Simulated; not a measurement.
# SiC: scans of the energy surface

This session takes SiC and sets out to compute the harmonic modes and freeze in mode 4 at growing amplitude.

Method: DFT PBE, scalar-relativistic, plane waves, PAW.

## (1) The structure to begin with

Symmetry: P6_3mc, No. 186, hexagonal system. Conventional cell: a = 3.092 Å, b = 3.092 Å, c = 5.074 Å, α = 90.00°, β = 90.00°, γ = 120.00°. Around Si (site symmetry 3m) lie 4 C at 1.89 to 1.91 Å. C (site symmetry 3m) has 4 Si at 1.89 to 1.91 Å in its first shell of neighbours.

Coordinates:

```
Si C
1.0
     3.09177    0.00000    0.00000
    -1.54588    2.67755    0.00000
     0.00000    0.00000    5.07402
Si C
2 2
Direct
  0.33333 0.66667 0.00456
  0.66667 0.33333 0.50456
  0.33333 0.66667 0.38044
  0.66667 0.33333 0.88044
```

It is the result of an earlier relaxation at this level (volume 10.50 Å³/atom; gap on the mesh: 2.31 eV).

## (2) The reference cell

The reference gives a free energy of -1774.3091 eV, pressure 0.04 GPa, largest force 0.003 eV/Å and gap on the mesh 2.31 eV. It was computed beforehand with the settings of the runs below.

## (3) Zone-centre phonons by finite displacements

The input, input.yaml:

```yaml
crystal:
  lattice:
    - [3.0917664073, 0.0, 0.0]
    - [-1.5458832036, 2.6775482513, 0.0]
    - [0.0, 0.0, 5.0740211774]
  atoms:
    - { symbol: Si, position: [0.3333333333, 0.6666666667, 0.0045635313] }
    - { symbol: Si, position: [0.6666666667, 0.3333333333, 0.5045635313] }
    - { symbol: C, position: [0.3333333333, 0.6666666667, 0.3804364687] }
    - { symbol: C, position: [0.6666666667, 0.3333333333, 0.8804364687] }
basis:
  ecutwfc: 420
kpoints:
  mp_grid: { grid: [12, 12, 6] }
hamiltonian:
  xc: pbe
scf:
  occupations: { method: gaussian, width: 0.05 }
output:
  eigenvalues: true
phonons:
  method: fd
  supercell: [1, 1, 1]
  amplitude: 0.02
  eigenvectors: true
  dielectric: false
```

The run is started by

```bash
$ dft run input.yaml --threads 2 --pin off --max-ram 5120MiB --backend cpu --events-out ev --progress --plain --runs-dir out
```

The program printed, shortened:

```text
Warning: RAYON_NUM_THREADS=2 ignored (pool sized by the plan → 2); use --threads N
[...]
Pseudopotentials: kind: paw
Pseudopotential: Si, paw, valence charge 4, recommended cutoff 420 eV (normal), Si.paw
Pseudopotential: C, paw, valence charge 4, recommended cutoff 420 eV (normal), C.paw
Functional definition: PBE
[...]
Crystal: 4 atoms, lattice volume = 42.005 Å³
Basis set: ecut = 420 eV, 809 PW (Γ), exchange–correlation on 48×48×72 points (8 copies of the dense FFT grid, shifted against one another)
Bands: 12, of which v1, the nominal top of the filled ones, is band 8 counted from 1 (7 counted from 0)
Symmetry: 12 space group operations
k-points: 76 of 864 (time reversal used)
[...]
SCF iter   1: F=—  HF=-1774.309260 eV  |F-HF|=—  |Δ(HF+E_count)|=         —  Δρ=2.65e-3  dr2=3.19e-3  ethr=1.77e-3  ⟨swp⟩=5.2  Hψ=5963  notcnv=0
[...]
Symmetry: 2 space group operations
[...]
SCF iter   7: F=-1774.305144 eV  HF=-1774.305144 eV  |F-HF|=4.77e-12  |Δ(HF+E_count)|=  4.96e-11  Δρ=2.27e-7  dr2=7.51e-12  ethr=1.00e-12  ⟨swp⟩=5.0  Hψ=10459  notcnv=0
[...]
SCF converged after 6 iterations
Free energy (F): -1774.309082 eV
[...]
E sigma→0 (E₀):  -1774.309082 eV
Fermi energy:    10.590882 eV
[...]
--- Forces (eV/Å), atoms counted from 1 ---
  atom   1  Si    -0.00000000    -0.00000000     0.00325354
  atom   2  Si     0.00000000     0.00000000     0.00325354
  atom   3  C     -0.00000000     0.00000000    -0.00325525
  atom   4  C      0.00000000     0.00000000    -0.00325525
[...]
--- Band table (eV; the first three rows and the last of 76) ---
  k-point 0: bands = ["-6.0089", "-2.4993", "0.8290", "8.1287", "8.1287", "9.3296", "9.4369", "9.4369", "14.1077", "15.4685", "16.0163", "16.0163"]
[...]
--- Phonons: 4 displaced members + reference (amplitude 0.02 Å, Σ member SCF iterations 29) ---
  symmetry images taken by strict's conditions (phonons.symmetry_images: auto; settled by no image being taken that strict refuses)
  ASR residual: 1.065e-2 → 0.000e0 eV/Å²; symmetrization residual: 1.053e-2 eV/Å²
  largest component of a force at the reference: 3.3e-3 eV/Å
  ASR residual per site (eV/Å²): 1.05e-2 1.05e-2 1.06e-2 1.06e-2
  Γ frequencies (cm⁻¹): 0.00 0.00 0.00 256.61 256.61 584.43 743.05 743.05 749.37 778.59 778.59 814.79
  density of states and harmonic sums: on the 23×23×12 q-mesh, interpolated from the force constants of a 1×1×1 supercell (no non-analytic term)
  largest difference from the sums on the solved wave vectors: F 1.87e-1 eV, S 4.46e-4 and C_V 2.58e-4 eV/K
[...]
```

It took 13 s on 2 threads of Intel Xeon 6975P-C (Granite Rapids), shared host; peak memory 0.5 GiB.

Wavenumbers in cm⁻¹, from the file of eigenvectors (i: imaginary; no LO–TO term): 1: 0, 2: 0, 3: 0, 4: 257, 5: 257, 6: 584, 7: 743, 8: 743, 9: 749, 10: 779, 11: 779, 12: 815. Three modes near zero are the rigid translations.

## (4) The scan: freezing in a mode

Mode 4 of the phonon run on this cell, counted from the lowest, is frozen in: each atom moves by x times its row below, so x is the largest displacement.

```
atom      ux      uy     uz
 Si1   0.707   0.707  0.000
 Si2  -0.707  -0.707  0.000
  C3  -0.645  -0.645  0.000
  C4   0.645   0.645  0.000
```

## (5) At x = -0.120 Å

The input, input.yaml:

```yaml
crystal:
  lattice:
    - [3.0917664073, 0.0, 0.0]
    - [-1.5458832036, 2.6775482513, 0.0]
    - [0.0, 0.0, 5.0740211774]
  atoms:
    - { symbol: Si, position: [0.2900433201, 0.6349761775, 0.0045635313] }
    - { symbol: Si, position: [0.7099566799, 0.3650238225, 0.5045635313] }
    - { symbol: C, position: [0.3728365928, 0.6955850596, 0.3804364687] }
    - { symbol: C, position: [0.6271634072, 0.3044149404, 0.8804364687] }
basis:
  ecutwfc: 420
kpoints:
  mp_grid: { grid: [12, 12, 6] }
hamiltonian:
  xc: pbe
scf:
  occupations: { method: gaussian, width: 0.05 }
output:
  forces: true
  stress: true
  eigenvalues: true
```

The run is started by

```bash
$ dft run input.yaml --threads 2 --pin off --max-ram 5120MiB --backend cpu --events-out ev --progress --plain --runs-dir out
```

The program printed, shortened:

```text
Warning: RAYON_NUM_THREADS=2 ignored (pool sized by the plan → 2); use --threads N
[...]
[... 4 set-up lines as earlier in the session ...]
[...]
Crystal: 4 atoms, lattice volume = 42.005 Å³
Basis set: ecut = 420 eV, 809 PW (Γ), exchange–correlation on 48×48×72 points (8 copies of the dense FFT grid, shifted against one another)
Bands: 12, of which v1, the nominal top of the filled ones, is band 8 counted from 1 (7 counted from 0)
[... 1 set-up line as earlier in the session ...]
Space group: P21 (ITA 4), of the structure as read, at distance tolerance 3.5e-5 Å
k-points: 296 of 864 (time reversal used)
[...]
SCF iter   1: F=—  HF=-1774.174185 eV  |F-HF|=—  |Δ(HF+E_count)|=         —  Δρ=2.80e-3  dr2=3.26e-3  ethr=1.77e-3  ⟨swp⟩=5.1  Hψ=23206  notcnv=0
[...]
SCF iter   6: F=-1774.174008 eV  HF=-1774.174008 eV  |F-HF|=3.18e-10  |Δ(HF+E_count)|=   5.43e-8  Δρ=1.08e-6  dr2=2.53e-10  ethr=1.55e-10  ⟨swp⟩=2.1  Hψ=12942  notcnv=0
[...]
SCF converged after 6 iterations
Free energy (F): -1774.174008 eV
[...]
E sigma→0 (E₀):  -1774.174008 eV
Fermi energy:    10.654537 eV
[...]
--- Forces (eV/Å), atoms counted from 1 ---
  atom   1  Si     0.61786488     0.57078580     0.06191270
  atom   2  Si    -0.61786488    -0.57078580     0.06191270
  atom   3  C     -0.22134749    -0.23225665    -0.06191179
  atom   4  C      0.22134749     0.23225665    -0.06191179
[...]
--- Stress (GPa, compression-positive) ---
       -1.083175      -1.391730       0.000000
       -1.391731       0.203939       0.000000
        0.000000       0.000000      -0.227567
  P = ⅓ Tr σ = -0.3689 GPa (-3.689 kbar)
--- Band table (eV; the first three rows and the last of 296) ---
  k-point 0: bands = ["-6.0023", "-2.4984", "0.8606", "8.1475", "8.1698", "9.1581", "9.4285", "9.6521", "14.1324", "15.3184", "15.6151", "16.5483"]
[...]
```

It took 3.5 s on 2 threads of Intel Xeon 6975P-C (Granite Rapids), shared host; peak memory 0.5 GiB.

## (6) At x = 0.090 Å

The input, input.yaml:

```yaml
crystal:
  lattice:
    - [3.0917664073, 0.0, 0.0]
    - [-1.5458832036, 2.6775482513, 0.0]
    - [0.0, 0.0, 5.0740211774]
  atoms:
    - { symbol: Si, position: [0.3658008432, 0.6904345335, 0.0045635313] }
    - { symbol: Si, position: [0.6341991568, 0.3095654665, 0.5045635313] }
    - { symbol: C, position: [0.3037058888, 0.6449778719, 0.3804364687] }
    - { symbol: C, position: [0.6962941112, 0.3550221281, 0.8804364687] }
basis:
  ecutwfc: 420
kpoints:
  mp_grid: { grid: [12, 12, 6] }
hamiltonian:
  xc: pbe
scf:
  occupations: { method: gaussian, width: 0.05 }
output:
  forces: true
  stress: true
  eigenvalues: true
```

The run is started by

```bash
$ dft run input.yaml --threads 2 --pin off --max-ram 5120MiB --backend cpu --events-out ev --progress --plain --runs-dir out
```

The program printed, shortened:

```text
[...]
SCF converged after 6 iterations
Free energy (F): -1774.235201 eV
[...]
E sigma→0 (E₀):  -1774.235201 eV
Fermi energy:    10.635557 eV
[...]
--- Forces (eV/Å), atoms counted from 1 ---
  atom   1  Si    -0.40381005    -0.43066203     0.03922581
  atom   2  Si     0.40381005     0.43066203     0.03922581
  atom   3  C      0.17839326     0.17248106    -0.03922424
  atom   4  C     -0.17839326    -0.17248106    -0.03922424
[...]
--- Stress (GPa, compression-positive) ---
        0.261801       0.049008       0.000000
        0.049010      -0.679902       0.000000
        0.000000       0.000000      -0.201460
  P = ⅓ Tr σ = -0.2065 GPa (-2.065 kbar)
--- Band table (eV; the first three rows and the last of 296) ---
  k-point 0: bands = ["-6.0048", "-2.4983", "0.8474", "8.1386", "8.1557", "9.2594", "9.3862", "9.5702", "14.1325", "15.3918", "15.7544", "16.3589"]
[...]
```

It took 3.5 s on 2 threads of Intel Xeon 6975P-C (Granite Rapids), shared host; peak memory 0.49 GiB.

## (7) At x = -0.060 Å

The input, input.yaml:

```yaml
crystal:
  lattice:
    - [3.0917664073, 0.0, 0.0]
    - [-1.5458832036, 2.6775482513, 0.0]
    - [0.0, 0.0, 5.0740211774]
  atoms:
    - { symbol: Si, position: [0.3116883267, 0.6508214221, 0.0045635313] }
    - { symbol: Si, position: [0.6883116733, 0.3491785779, 0.5045635313] }
    - { symbol: C, position: [0.3530849631, 0.6811258632, 0.3804364687] }
    - { symbol: C, position: [0.6469150369, 0.3188741368, 0.8804364687] }
basis:
  ecutwfc: 420
kpoints:
  mp_grid: { grid: [12, 12, 6] }
hamiltonian:
  xc: pbe
scf:
  occupations: { method: gaussian, width: 0.05 }
output:
  forces: true
  stress: true
  eigenvalues: true
  write_density: true
  write_potential: true
  elf: true
  volumetric_format: npy
```

The run is started by

```bash
$ dft run input.yaml --threads 2 --pin off --max-ram 5120MiB --backend cpu --events-out ev --progress --plain --runs-dir out
```

The program printed, shortened:

```text
[...]
SCF converged after 6 iterations
Free energy (F): -1774.275570 eV
[...]
E sigma→0 (E₀):  -1774.275570 eV
Fermi energy:    10.636061 eV
[...]
--- Forces (eV/Å), atoms counted from 1 ---
  atom   1  Si     0.30000810     0.28792604     0.01905166
  atom   2  Si    -0.30000810    -0.28792604     0.01905166
  atom   3  C     -0.11117454    -0.11370253    -0.01905068
  atom   4  C      0.11117454     0.11370253    -0.01905068
[...]
--- Stress (GPa, compression-positive) ---
       -0.378396      -0.492196       0.000000
       -0.492197       0.230763       0.000000
        0.000000       0.000000      -0.062213
  P = ⅓ Tr σ = -0.0699 GPa (-0.699 kbar)
--- Band table (eV; the first three rows and the last of 296) ---
  k-point 0: bands = ["-6.0072", "-2.4990", "0.8370", "8.1305", "8.1422", "9.3078", "9.3548", "9.5491", "14.1146", "15.4321", "15.8066", "16.2606"]
[...]
```

It took 4.6 s on 2 threads of Intel Xeon 6975P-C (Granite Rapids), shared host; peak memory 0.51 GiB.

Density in a lattice plane of the grid's cell (edges 3.09 and 5.07 Å, at 0.319 of the third edge), which holds Si and C.

Ten even steps from ' ' (0.08 e/Å³) to '@' (1.80 e/Å³):
```
::......::--==##%%%%%%##++--
::......::--++%%@@@@@@%%++--
....  ....::++##@@@@@@%%++--
..      ....--**%%@@%%**--::
          ..::==++****==::..
            ..::--====--::..
            ..::::----::....
            ................
..      ........        ....
................        ....
::........::::..        ..::
::........::::....    ....::
............................
............                
                            
                            
                            
                            
....  ........::::::::::....
..........::--==++++++==--::
```
Columns run along the first of these edges and rows up along the second, over one cell in 14 and 20 even steps from the bottom left corner. Atoms in the plane (fractional): Si at (0.69, 0.50), C at (0.65, 0.88).

ELF in the same plane.

Ten even steps from ' ' (0.06) to '@' (0.92):
```
%%++==++##@@@@%%++--++##@@@@
##++--++##%%%%**::  ..**%%%%
**--::--**%%%%**::  ..++####
==::..::==**####**++**####**
--..    ::++##%%@@@@@@%%##**
::      ..--**%%@@@@@@@@##++
::      ..::++##%%@@@@%%**==
--::....::------==++====----
++++========--....::::..::==
##********##++::..----..--**
####****####**==......::==##
####****######++::....::++##
****++++****++==--::::--==++
====++++====----::....::----
--======--::....        ..::
::------::..              ..
::::--::::....          ....
--::::::--------------------
++--::--++************####**
##++--==##%%%%%%##**##%%%%%%
```
Columns run along the first of these edges and rows up along the second, over one cell in 14 and 20 even steps from the bottom left corner. Atoms in the plane (fractional): Si at (0.69, 0.50), C at (0.65, 0.88).

Both are smooth fields of the valence electrons: close to the nuclei they are not physical.

The highest ELF values outside the cores: 0.93 on the C–Si line, 0.9 Å from C.

(Part 1 of 2 ends here.)
